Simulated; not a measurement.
**C₅HAlF₈O₂: a spread of methods and bases**

Aim: run C₅HAlF₈O₂ under a spread of inputs, and see what each costs and gives.

Program: an electronic-structure code, Gaussian basis. Level of theory: the settings change from run to run. These are calculated values, not measurements.

## Step 1: The molecule

An earlier PBE0-D4 in a triple-zeta def2 set relaxation fixed the geometry.

SMILES `FC(F)(F)C1=CC(C(F)(F)F)=[O+][Al-]([F])([F])[O]1`, 17 atoms, charge 0, spin multiplicity 1.

Atoms are counted from 1 here; the program's logs count them from 0.

Bond lengths: F1–C2 1.317 Å, C2–F3 1.334 Å, C2–F4 1.334 Å, C2–C5 1.538 Å, C5–C6 1.387 Å, C5–O16 1.260 Å, C6–C7 1.387 Å, C6–H17 1.080 Å, C7–C8 1.538 Å, C7–O12 1.260 Å, C8–F9 1.334 Å, C8–F10 1.334 Å, C8–F11 1.317 Å, O12–Al13 1.819 Å, Al13–F14 1.640 Å, Al13–F15 1.640 Å, Al13–O16 1.819 Å. Angles: F1–C2–F3 108.9°, F1–C2–F4 108.9°, F1–C2–C5 111.6°, F3–C2–F4 108.0°, F3–C2–C5 109.7°, F4–C2–C5 109.7°, C2–C5–C6 117.8°, C2–C5–O16 115.9°, C6–C5–O16 126.3°, C5–C6–C7 120.2°, C5–C6–H17 119.9°, C7–C6–H17 119.9°, C6–C7–C8 117.8°, C6–C7–O12 126.3°, C8–C7–O12 115.9°, C7–C8–F9 109.7°, C7–C8–F10 109.7°, C7–C8–F11 111.6° and more.

As a file:

```
F    -2.49569    2.33644   -1.02273
C    -1.55427    2.14539   -0.12141
F    -2.10522    2.17740    1.09283
F    -0.67127    3.14187   -0.20044
C    -0.83707    0.80068   -0.32885
C     0.18305    0.46903    0.55111
C     0.86412   -0.73148    0.41009
C     1.98578   -1.04211    1.41559
F     1.48945   -1.04997    2.65353
F     2.92085   -0.09315    1.35177
F     2.54491   -2.20971    1.17220
O     0.65671   -1.60833   -0.47076
Al   -0.59543   -1.52302   -1.78710
F    -1.73996   -2.66791   -1.52577
F     0.15035   -1.39653   -3.24201
O    -1.24431    0.10364   -1.29636
H     0.44804    1.14773    1.34830
```

## Step 2: revPBE0/6-31G

Set apart from the defaults: atoms shaken by 0.03 Å, D3(BJ) with three-body dispersion.

Input file in.yaml:

```yaml
crystal:
  periodic: [false, false, false]
  atoms:
    - {symbol: F, position_ang: [-2.510062, 2.275418, -1.009662]}
    - {symbol: C, position_ang: [-1.582027, 2.135771, -0.114333]}
    - {symbol: F, position_ang: [-2.120487, 2.172016, 1.044404]}
    - {symbol: F, position_ang: [-0.716856, 3.118878, -0.157462]}
    - {symbol: C, position_ang: [-0.844987, 0.824814, -0.284423]}
    - {symbol: C, position_ang: [0.070587, 0.515316, 0.542415]}
    - {symbol: C, position_ang: [0.862256, -0.716073, 0.402568]}
    - {symbol: C, position_ang: [2.013443, -1.017346, 1.369128]}
    - {symbol: F, position_ang: [1.450707, -1.050243, 2.637097]}
    - {symbol: F, position_ang: [2.947243, -0.044242, 1.359104]}
    - {symbol: F, position_ang: [2.540104, -2.220290, 1.162654]}
    - {symbol: O, position_ang: [0.678608, -1.608257, -0.483246]}
    - {symbol: Al, position_ang: [-0.585120, -1.516560, -1.825678]}
    - {symbol: F, position_ang: [-1.774733, -2.668553, -1.481516]}
    - {symbol: F, position_ang: [0.187400, -1.405395, -3.257452]}
    - {symbol: O, position_ang: [-1.287605, 0.061168, -1.303281]}
    - {symbol: H, position_ang: [0.421482, 1.115967, 1.395799]}
basis:
  gaussian: {orbitals: 6-31G}
hamiltonian: {xc: {name: revPBE0}, dispersion: d3bjatm}
output: {forces: true}
```

Run with:

```bash
$ dft run in.yaml --threads 11 --pin off --events-out ev --progress --plain --max-ram 120832MiB --backend cpu
```

What it wrote, cut to the lines that bear on the results:

```text
Functional definition: revPBE0
  name "revPBE0"
  cite "Zhang & Yang, Phys. Rev. Lett. 80, 890 (1998) doi:10.1103/PhysRevLett.80.890"
  cite "Adamo & Barone, J. Chem. Phys. 110, 6158 (1999) doi:10.1063/1.478522"
  cite "Perdew, Burke & Ernzerhof, Phys. Rev. Lett. 77, 3865 (1996) doi:10.1103/PhysRevLett.77.3865"
[...]
1562 factors; integrals over basis functions are off by at most 1.8e-4 eV
[...]
mean field -37605.82245004 eV, -1381.9884848972 hartree, gradient 8.6e-6 eV, S^2 0.000000; 0 other end points of the search recorded, 0 dependent functions left out
[...]
reference -37605.82249335 eV, -1381.9884864887 hartree; 66, 66 occupied and 84, 84 virtual orbitals, 1562 factors
Total energy: -37606.79980720 eV, -1382.0244021103 hartree
Atom 0 at    -2.510062     2.275418    -1.009662 Å, force    -2.661111     0.729037    -3.056289 eV/Å
Atom 1 at    -1.582027     2.135771    -0.114333 Å, force     2.057979    -3.232473    -1.877503 eV/Å
Atom 2 at    -2.120487     2.172016     1.044404 Å, force    -2.730885    -0.003246     5.719804 eV/Å
Atom 3 at    -0.716856     3.118878    -0.157462 Å, force     2.783248     3.287699    -0.694235 eV/Å
Atom 4 at    -0.844987     0.824814    -0.284423 Å, force    -5.455238     0.301173    -5.510815 eV/Å
Atom 5 at     0.070587     0.515316     0.542415 Å, force     7.255858    -3.505631     4.996314 eV/Å
Atom 6 at     0.862256    -0.716073     0.402568 Å, force    -0.604026     1.428280     0.203894 eV/Å
Atom 7 at     2.013443    -1.017346     1.369128 Å, force    -2.118328     0.376475     0.623314 eV/Å
Atom 8 at     1.450707    -1.050243     2.637097 Å, force    -0.156721     0.271764     0.537151 eV/Å
Atom 9 at     2.947243    -0.044242     1.359104 Å, force     0.908956     0.741021    -0.214436 eV/Å
Atom 10 at     2.540104    -2.220290     1.162654 Å, force     0.989819    -1.170233    -0.607733 eV/Å
Atom 11 at     0.678608    -1.608257    -0.483246 Å, force     0.095958     0.099107    -0.024084 eV/Å
Atom 12 at    -0.585120    -1.516560    -1.825678 Å, force    -1.568289    -0.643417     1.091121 eV/Å
Atom 13 at    -1.774733    -2.668553    -1.481516 Å, force    -0.019777    -0.346707    -0.144607 eV/Å
Atom 14 at     0.187400    -1.405395    -3.257452 Å, force     1.011678     0.012015    -1.915989 eV/Å
Atom 15 at    -1.287605     0.061168    -1.303281 Å, force     0.839656     1.602261     1.526489 eV/Å
Atom 16 at     0.421482     1.115967     1.395799 Å, force    -0.628779     0.052876    -0.652397 eV/Å
Dipole moment:     0.439282     0.526125     0.664080 e Å
```

Wall time 1.8 s (11 threads of AMD EPYC 7R13, shared host).

Largest force 9.482 eV/Å, dipole 4.58 D.

## Step 3: wB97X/6-31G*

This run has atoms shaken by 0.08 Å, a grid of angular degree 11, the search for lower states set to light.

Input file in.yaml:

```yaml
crystal:
  periodic: [false, false, false]
  atoms:
    - {symbol: F, position_ang: [-2.552088, 2.359785, -0.903921]}
    - {symbol: C, position_ang: [-1.400343, 2.130493, -0.085597]}
    - {symbol: F, position_ang: [-2.114972, 2.214346, 1.124968]}
    - {symbol: F, position_ang: [-0.633182, 3.317508, -0.382374]}
    - {symbol: C, position_ang: [-0.831458, 0.600049, -0.403339]}
    - {symbol: C, position_ang: [0.099081, 0.368855, 0.367121]}
    - {symbol: C, position_ang: [0.734227, -0.867160, 0.439340]}
    - {symbol: C, position_ang: [1.866130, -0.885771, 1.320726]}
    - {symbol: F, position_ang: [1.471157, -0.983222, 2.562039]}
    - {symbol: F, position_ang: [2.914914, -0.033507, 1.403330]}
    - {symbol: F, position_ang: [2.483770, -2.338022, 1.163434]}
    - {symbol: O, position_ang: [0.652273, -1.551252, -0.294704]}
    - {symbol: Al, position_ang: [-0.584884, -1.594142, -1.808391]}
    - {symbol: F, position_ang: [-1.701729, -2.724934, -1.602894]}
    - {symbol: F, position_ang: [0.203712, -1.460212, -3.183398]}
    - {symbol: O, position_ang: [-1.253643, 0.331705, -1.341129]}
    - {symbol: H, position_ang: [0.337545, 1.066160, 1.462662]}
basis:
  gaussian: {orbitals: "6-31G*", final_grid: {core_spheres: 5, valence_spheres: 4, degree: 11}}
hamiltonian: {xc: {name: wB97X}}
scf: {lower_state_search: light}
output: {forces: true}
```

The command is unchanged.

What it wrote, cut to the lines that bear on the results:

```text
Functional definition: wB97X
  name "wB97X"
  cite "Chai & Head-Gordon, J. Chem. Phys. 128, 084106 (2008) doi:10.1063/1.2834918"
  cite "Becke, J. Chem. Phys. 107, 8554 (1997) doi:10.1063/1.475007"
[...]
  # The coefficients of nought are those of the uniform gas.
[...]
      + exact_x_lr(omega)
[...]
      + integral(e_c_pw_opposite_spin*poly(b97_u_opposite, 1, cos1, cos2, cos3, cos4))
2181 factors; integrals over basis functions are off by at most 9.7e-4 eV
452 factors; integrals over basis functions are off by at most 2.3e-6 eV
[...]
mean field -37614.01490785 eV, -1382.2895521685 hartree, gradient 5.8e-5 eV, S^2 0.000000; 0 other end points of the search recorded, 0 dependent functions left out
[...]
reference -37614.01486059 eV, -1382.2895504316 hartree; 66, 66 occupied and 180, 180 virtual orbitals, 2181 factors
Total energy: -37614.01486059 eV, -1382.2895504316 hartree
[...]
Atom 7 at     1.866130    -0.885771     1.320726 Å, force     6.718161    -5.158223     5.112244 eV/Å
Atom 8 at     1.471157    -0.983222     2.562039 Å, force    -1.325070     0.331042     1.240057 eV/Å
Atom 9 at     2.914914    -0.033507     1.403330 Å, force    -1.592039    -0.601280    -1.905799 eV/Å
Atom 10 at     2.483770    -2.338022     1.163434 Å, force    -1.228462     3.997500    -0.385573 eV/Å
Atom 11 at     0.652273    -1.551252    -0.294704 Å, force    -4.682331   -29.418818   -29.875267 eV/Å
Atom 12 at    -0.584884    -1.594142    -1.808391 Å, force    -0.271710     1.639024     1.092868 eV/Å
Atom 13 at    -1.701729    -2.724934    -1.602894 Å, force    -0.869744    -0.756150     0.438305 eV/Å
Atom 14 at     0.203712    -1.460212    -3.183398 Å, force     1.023399     0.171281    -1.283257 eV/Å
Atom 15 at    -1.253643     0.331705    -1.341129 Å, force    -9.361608   -11.704374   -23.175227 eV/Å
Atom 16 at     0.337545     1.066160     1.462662 Å, force    -1.200143    -1.991138    -3.942058 eV/Å
Dipole moment:     0.188734    -0.289497     0.156652 e Å
```

Run time: 3 s. Hardware: 11 threads of AMD EPYC 7R13, shared host.

Largest force 42.189 eV/Å, dipole 1.82 D.

## Step 4: B3LYP5/def2-SVPD

This run has the search for lower states set to light.

Input file in.yaml:

```yaml
crystal:
  periodic: [false, false, false]
  atoms:
    - {symbol: F, position_ang: [-2.495690, 2.336440, -1.022733]}
    - {symbol: C, position_ang: [-1.554273, 2.145388, -0.121407]}
    - {symbol: F, position_ang: [-2.105223, 2.177397, 1.092829]}
    - {symbol: F, position_ang: [-0.671275, 3.141872, -0.200444]}
    - {symbol: C, position_ang: [-0.837071, 0.800684, -0.328851]}
    - {symbol: C, position_ang: [0.183045, 0.469034, 0.551114]}
    - {symbol: C, position_ang: [0.864117, -0.731476, 0.410091]}
    - {symbol: C, position_ang: [1.985777, -1.042111, 1.415592]}
    - {symbol: F, position_ang: [1.489446, -1.049968, 2.653529]}
    - {symbol: F, position_ang: [2.920853, -0.093153, 1.351774]}
    - {symbol: F, position_ang: [2.544909, -2.209709, 1.172199]}
    - {symbol: O, position_ang: [0.656713, -1.608328, -0.470763]}
    - {symbol: Al, position_ang: [-0.595431, -1.523022, -1.787104]}
    - {symbol: F, position_ang: [-1.739959, -2.667906, -1.525766]}
    - {symbol: F, position_ang: [0.150348, -1.396525, -3.242008]}
    - {symbol: O, position_ang: [-1.244311, 0.103636, -1.296360]}
    - {symbol: H, position_ang: [0.448035, 1.147727, 1.348298]}
basis:
  gaussian: {orbitals: def2-SVPD}
hamiltonian: {xc: {name: B3LYP5}}
scf: {lower_state_search: light}
output: {forces: true}
```

Run with:

```bash
$ dft run in.yaml --threads 11 --pin off --events-out ev --progress --plain --max-ram 120832MiB --backend cuda --devices 0, --max-vram 75GiB
```

What it wrote, cut to the lines that bear on the results:

```text
Functional definition: B3LYP5
  name "B3LYP5"
  cite "Stephens, Devlin, Chabalowski & Frisch, J. Phys. Chem. 98, 11623 (1994) doi:10.1021/j100096a001"
  cite "Becke, Phys. Rev. A 38, 3098 (1988) doi:10.1103/PhysRevA.38.3098"
  cite "Lee, Yang & Parr, Phys. Rev. B 37, 785 (1988) doi:10.1103/PhysRevB.37.785"
  cite "Vosko, Wilk & Nusair, Can. J. Phys. 58, 1200 (1980) doi:10.1139/p80-159"
[...]
2997 factors; their error is unknown
[...]
mean field -37596.76503597 eV, -1381.6556310692 hartree, gradient 6.9e-5 eV, S^2 0.000000; 0 other end points of the search recorded, 0 dependent functions left out
[...]
reference -37596.76545196 eV, -1381.6556463565 hartree; 66, 66 occupied and 296, 296 virtual orbitals, 2997 factors
Total energy: -37596.76545196 eV, -1381.6556463565 hartree
Atom 0 at    -2.495690     2.336440    -1.022733 Å, force    -0.342100     0.075218    -0.323333 eV/Å
[...]
Atom 7 at     1.985777    -1.042111     1.415592 Å, force    -0.111724    -0.030479    -0.144776 eV/Å
Atom 8 at     1.489446    -1.049968     2.653529 Å, force    -0.185801    -0.007394     0.482989 eV/Å
Atom 9 at     2.920853    -0.093153     1.351774 Å, force     0.368561     0.362912    -0.021165 eV/Å
Atom 10 at     2.544909    -2.209709     1.172199 Å, force     0.206535    -0.421611    -0.082735 eV/Å
Atom 11 at     0.656713    -1.608328    -0.470763 Å, force     0.054046    -0.293955    -0.159173 eV/Å
Atom 12 at    -0.595431    -1.523022    -1.787104 Å, force     0.061399     0.156446     0.183038 eV/Å
Atom 13 at    -1.739959    -2.667906    -1.525766 Å, force    -0.681811    -0.683071     0.153506 eV/Å
Atom 14 at     0.150348    -1.396525    -3.242008 Å, force     0.443257     0.073695    -0.867815 eV/Å
Atom 15 at    -1.244311     0.103636    -1.296360 Å, force    -0.195502    -0.068971    -0.267664 eV/Å
Atom 16 at     0.448035     1.147727     1.348298 Å, force     0.064470     0.164921     0.193507 eV/Å
Dipole moment:     0.194393     0.497230     0.583455 e Å
```

Wall time 2.2 s (1 × H100 with 11 threads of AMD EPYC 7R13, shared host).

Largest force 0.977 eV/Å, dipole 3.80 D.

## Step 5: r2SCAN50/def2-mTZVP

This run has a grid of angular degree 11, finite nuclei, D3(BJ) with three-body dispersion.

in.yaml, as its differences from that of step 4:

```diff
@@ -21,5 +21,4 @@
 basis:
-  gaussian: {orbitals: def2-SVPD}
-hamiltonian: {xc: {name: B3LYP5}}
-scf: {lower_state_search: light}
+  gaussian: {orbitals: def2-mTZVP, final_grid: {core_spheres: 5, valence_spheres: 4, degree: 11}, nuclear_model: gaussian}
+hamiltonian: {xc: {name: r2SCAN50}, dispersion: d3bjatm}
 output: {forces: true}
```

Launched as before.

What it wrote, cut to the lines that bear on the results:

```text
Functional definition: r2SCAN50
  name "r2SCAN50"
  cite "Bursch, Neugebauer, Ehlert & Grimme, J. Chem. Phys. 156, 134105 (2022) doi:10.1063/5.0086040"
  cite "Furness, Kaplan, Ning, Perdew & Sun, J. Phys. Chem. Lett. 11, 8208 (2020) doi:10.1021/acs.jpclett.0c02405"
  cite "Furness, Kaplan, Ning, Perdew & Sun, J. Phys. Chem. Lett. 11, 9248 (2020) doi:10.1021/acs.jpclett.0c03077"
  parent r2scan
[...]
2700 factors; integrals over basis functions are off by at most 1.2e-3 eV
[...]
mean field -37623.70832869 eV, -1382.6457788139 hartree, gradient 4.1e-5 eV, S^2 0.000000; 0 other end points of the search recorded, 0 dependent functions left out
[...]
reference -37623.70833899 eV, -1382.6457791924 hartree; 66, 66 occupied and 254, 254 virtual orbitals, 2700 factors
Total energy: -37623.88634667 eV, -1382.6523208541 hartree
[...]
Atom 7 at     1.985777    -1.042111     1.415592 Å, force     0.277829    -0.040650     0.276278 eV/Å
Atom 8 at     1.489446    -1.049968     2.653529 Å, force     0.342028    -0.011199    -0.758099 eV/Å
Atom 9 at     2.920853    -0.093153     1.351774 Å, force    -0.557331    -0.612174     0.061520 eV/Å
Atom 10 at     2.544909    -2.209709     1.172199 Å, force    -0.345555     0.733740     0.159693 eV/Å
Atom 11 at     0.656713    -1.608328    -0.470763 Å, force    -0.048858     0.598638     0.391964 eV/Å
Atom 12 at    -0.595431    -1.523022    -1.787104 Å, force     0.020670     0.052197     0.060655 eV/Å
Atom 13 at    -1.739959    -2.667906    -1.525766 Å, force     0.314679     0.286268    -0.131043 eV/Å
Atom 14 at     0.150348    -1.396525    -3.242008 Å, force    -0.235472    -0.083608     0.368892 eV/Å
Atom 15 at    -1.244311     0.103636    -1.296360 Å, force     0.369042     0.222455     0.573412 eV/Å
Atom 16 at     0.448035     1.147727     1.348298 Å, force    -0.075361    -0.192973    -0.226641 eV/Å
Dipole moment:     0.199829     0.511124     0.599749 e Å
```

Wall time 1.6 s (1 × H100 with 11 threads of AMD EPYC 7R13, shared host).

Largest force 0.832 eV/Å, dipole 3.90 D.

## Step 6: PBE0/STO-3G

Options: atoms shaken by 0.08 Å, D3(BJ) dispersion.

Input file in.yaml:

```yaml
crystal:
  periodic: [false, false, false]
  atoms:
    - {symbol: F, position_ang: [-2.376855, 2.337140, -1.082985]}
    - {symbol: C, position_ang: [-1.535933, 2.084867, -0.008665]}
    - {symbol: F, position_ang: [-2.051886, 2.229525, 1.125859]}
    - {symbol: F, position_ang: [-0.737909, 3.081708, -0.079675]}
    - {symbol: C, position_ang: [-0.873733, 0.726138, -0.250736]}
    - {symbol: C, position_ang: [0.134128, 0.456228, 0.424800]}
    - {symbol: C, position_ang: [0.991047, -0.788741, 0.456692]}
    - {symbol: C, position_ang: [1.938103, -1.029813, 1.500710]}
    - {symbol: F, position_ang: [1.494284, -0.951914, 2.720416]}
    - {symbol: F, position_ang: [2.959176, 0.009352, 1.370454]}
    - {symbol: F, position_ang: [2.605646, -2.051362, 1.178492]}
    - {symbol: O, position_ang: [0.562346, -1.559608, -0.470716]}
    - {symbol: Al, position_ang: [-0.485503, -1.522772, -1.772416]}
    - {symbol: F, position_ang: [-1.705347, -2.665751, -1.502236]}
    - {symbol: F, position_ang: [0.048211, -1.523267, -3.135924]}
    - {symbol: O, position_ang: [-1.266219, 0.254617, -1.195370]}
    - {symbol: H, position_ang: [0.461532, 1.183481, 1.407751]}
basis:
  gaussian: {orbitals: STO-3G}
hamiltonian: {xc: {name: PBE0}, dispersion: d3bj}
```

Run with:

```bash
$ dft run in.yaml --threads 11 --pin off --events-out ev --progress --plain --max-ram 120832MiB --backend cpu
```

What it wrote:

```text
Functional definition: PBE0
  name "PBE0"
  cite "Adamo & Barone, J. Chem. Phys. 110, 6158 (1999) doi:10.1063/1.478522"
  cite "Perdew, Burke & Ernzerhof, Phys. Rev. Lett. 77, 3865 (1996) doi:10.1103/PhysRevLett.77.3865"
  parent pbe
  parameter a = 0.25
  parameter kappa = 0.804
  parameter beta = 0.06672455060314922
  exchange = (1 - a)*pbe_x(kappa = kappa, mu = beta*pi^2/3) + a*exact_x
  correlation = pbe_c(beta = beta)
1231 factors; integrals over basis functions are off by at most 4.8e-5 eV
mean field evaluation 1: about -37068.5508 eV, gradient 5.6e1 eV
mean field evaluation 2: about -37005.3279 eV, gradient 1.2e2 eV
mean field evaluation 4: about -37078.2972 eV, gradient 8.8e0 eV
mean field evaluation 8: about -37078.6468 eV, gradient 4.2e-1 eV
mean field evaluation 16: about -37078.7145 eV, gradient 4.0e-4 eV
mean field -37078.71454719 eV, -1362.6176267539 hartree, gradient 9.9e-6 eV, S^2 0.000000; 0 other end points of the search recorded, 0 dependent functions left out
reference -37078.71456148 eV, -1362.6176272789 hartree; 66, 66 occupied and 19, 19 virtual orbitals, 1231 factors
Total energy: -37079.12468078 eV, -1362.6326988854 hartree
```

Wall time 0.8 s (11 threads of AMD EPYC 7R13, shared host).

## Step 7: wPBEh/def2-mTZVP

Input file in.yaml:

```yaml
crystal:
  periodic: [false, false, false]
  atoms:
    - {symbol: F, position_ang: [-2.495690, 2.336440, -1.022733]}
    - {symbol: C, position_ang: [-1.554273, 2.145388, -0.121407]}
    - {symbol: F, position_ang: [-2.105223, 2.177397, 1.092829]}
    - {symbol: F, position_ang: [-0.671275, 3.141872, -0.200444]}
    - {symbol: C, position_ang: [-0.837071, 0.800684, -0.328851]}
    - {symbol: C, position_ang: [0.183045, 0.469034, 0.551114]}
    - {symbol: C, position_ang: [0.864117, -0.731476, 0.410091]}
    - {symbol: C, position_ang: [1.985777, -1.042111, 1.415592]}
    - {symbol: F, position_ang: [1.489446, -1.049968, 2.653529]}
    - {symbol: F, position_ang: [2.920853, -0.093153, 1.351774]}
    - {symbol: F, position_ang: [2.544909, -2.209709, 1.172199]}
    - {symbol: O, position_ang: [0.656713, -1.608328, -0.470763]}
    - {symbol: Al, position_ang: [-0.595431, -1.523022, -1.787104]}
    - {symbol: F, position_ang: [-1.739959, -2.667906, -1.525766]}
    - {symbol: F, position_ang: [0.150348, -1.396525, -3.242008]}
    - {symbol: O, position_ang: [-1.244311, 0.103636, -1.296360]}
    - {symbol: H, position_ang: [0.448035, 1.147727, 1.348298]}
basis:
  gaussian: {orbitals: def2-mTZVP}
hamiltonian: {xc: {name: wPBEh}}
output: {forces: true}
```

Run with:

```bash
$ dft run in.yaml --threads 11 --pin off --events-out ev --progress --plain --max-ram 120832MiB --backend cuda --devices 0, --max-vram 75GiB
```

What it wrote, cut to the lines that bear on the results:

```text
Functional definition: wPBEh
  name "wPBEh"
  cite "Heyd, Scuseria & Ernzerhof, J. Chem. Phys. 118, 8207 (2003) doi:10.1063/1.1564060"
  cite "Krukau, Vydrov, Izmaylov & Scuseria, J. Chem. Phys. 125, 224106 (2006) doi:10.1063/1.2404663"
  cite "Heyd & Scuseria, J. Chem. Phys. 120, 7274 (2004) doi:10.1063/1.1668634"
  cite "Ernzerhof & Perdew, J. Chem. Phys. 109, 3313 (1998) doi:10.1063/1.476928"
  cite "Perdew, Burke & Ernzerhof, Phys. Rev. Lett. 77, 3865 (1996) doi:10.1103/PhysRevLett.77.3865"
  parent pbe
[...]
2663 factors; their error is unknown
169 factors; integrals over basis functions are off by at most 2.3e-7 eV
[...]
mean field -37615.62906003 eV, -1382.3488711669 hartree, gradient 2.4e-5 eV, S^2 0.000000; 0 other end points of the search recorded, 0 dependent functions left out
[...]
Atom 7 at     1.985777    -1.042111     1.415592 Å, force    -0.137386     0.029045    -0.130082 eV/Å
Atom 8 at     1.489446    -1.049968     2.653529 Å, force    -0.094011    -0.003003     0.245686 eV/Å
Atom 9 at     2.920853    -0.093153     1.351774 Å, force     0.187158     0.184548    -0.009952 eV/Å
Atom 10 at     2.544909    -2.209709     1.172199 Å, force     0.114703    -0.239139    -0.049377 eV/Å
Atom 11 at     0.656713    -1.608328    -0.470763 Å, force     0.026611    -0.201866    -0.120909 eV/Å
Atom 12 at    -0.595431    -1.523022    -1.787104 Å, force    -0.009235    -0.023545    -0.027550 eV/Å
Atom 13 at    -1.739959    -2.667906    -1.525766 Å, force    -0.099049    -0.100140     0.020402 eV/Å
Atom 14 at     0.150348    -1.396525    -3.242008 Å, force     0.063533     0.009283    -0.127028 eV/Å
Atom 15 at    -1.244311     0.103636    -1.296360 Å, force    -0.129259    -0.061385    -0.188598 eV/Å
Atom 16 at     0.448035     1.147727     1.348298 Å, force     0.004329     0.010883     0.012568 eV/Å
Dipole moment:     0.191689     0.490290     0.575290 e Å
```

Run time: 2 s. Hardware: 1 × H100 with 11 threads of AMD EPYC 7R13, shared host.

Largest force 0.270 eV/Å, dipole 3.75 D.

(Continued in part 2 of 2.)
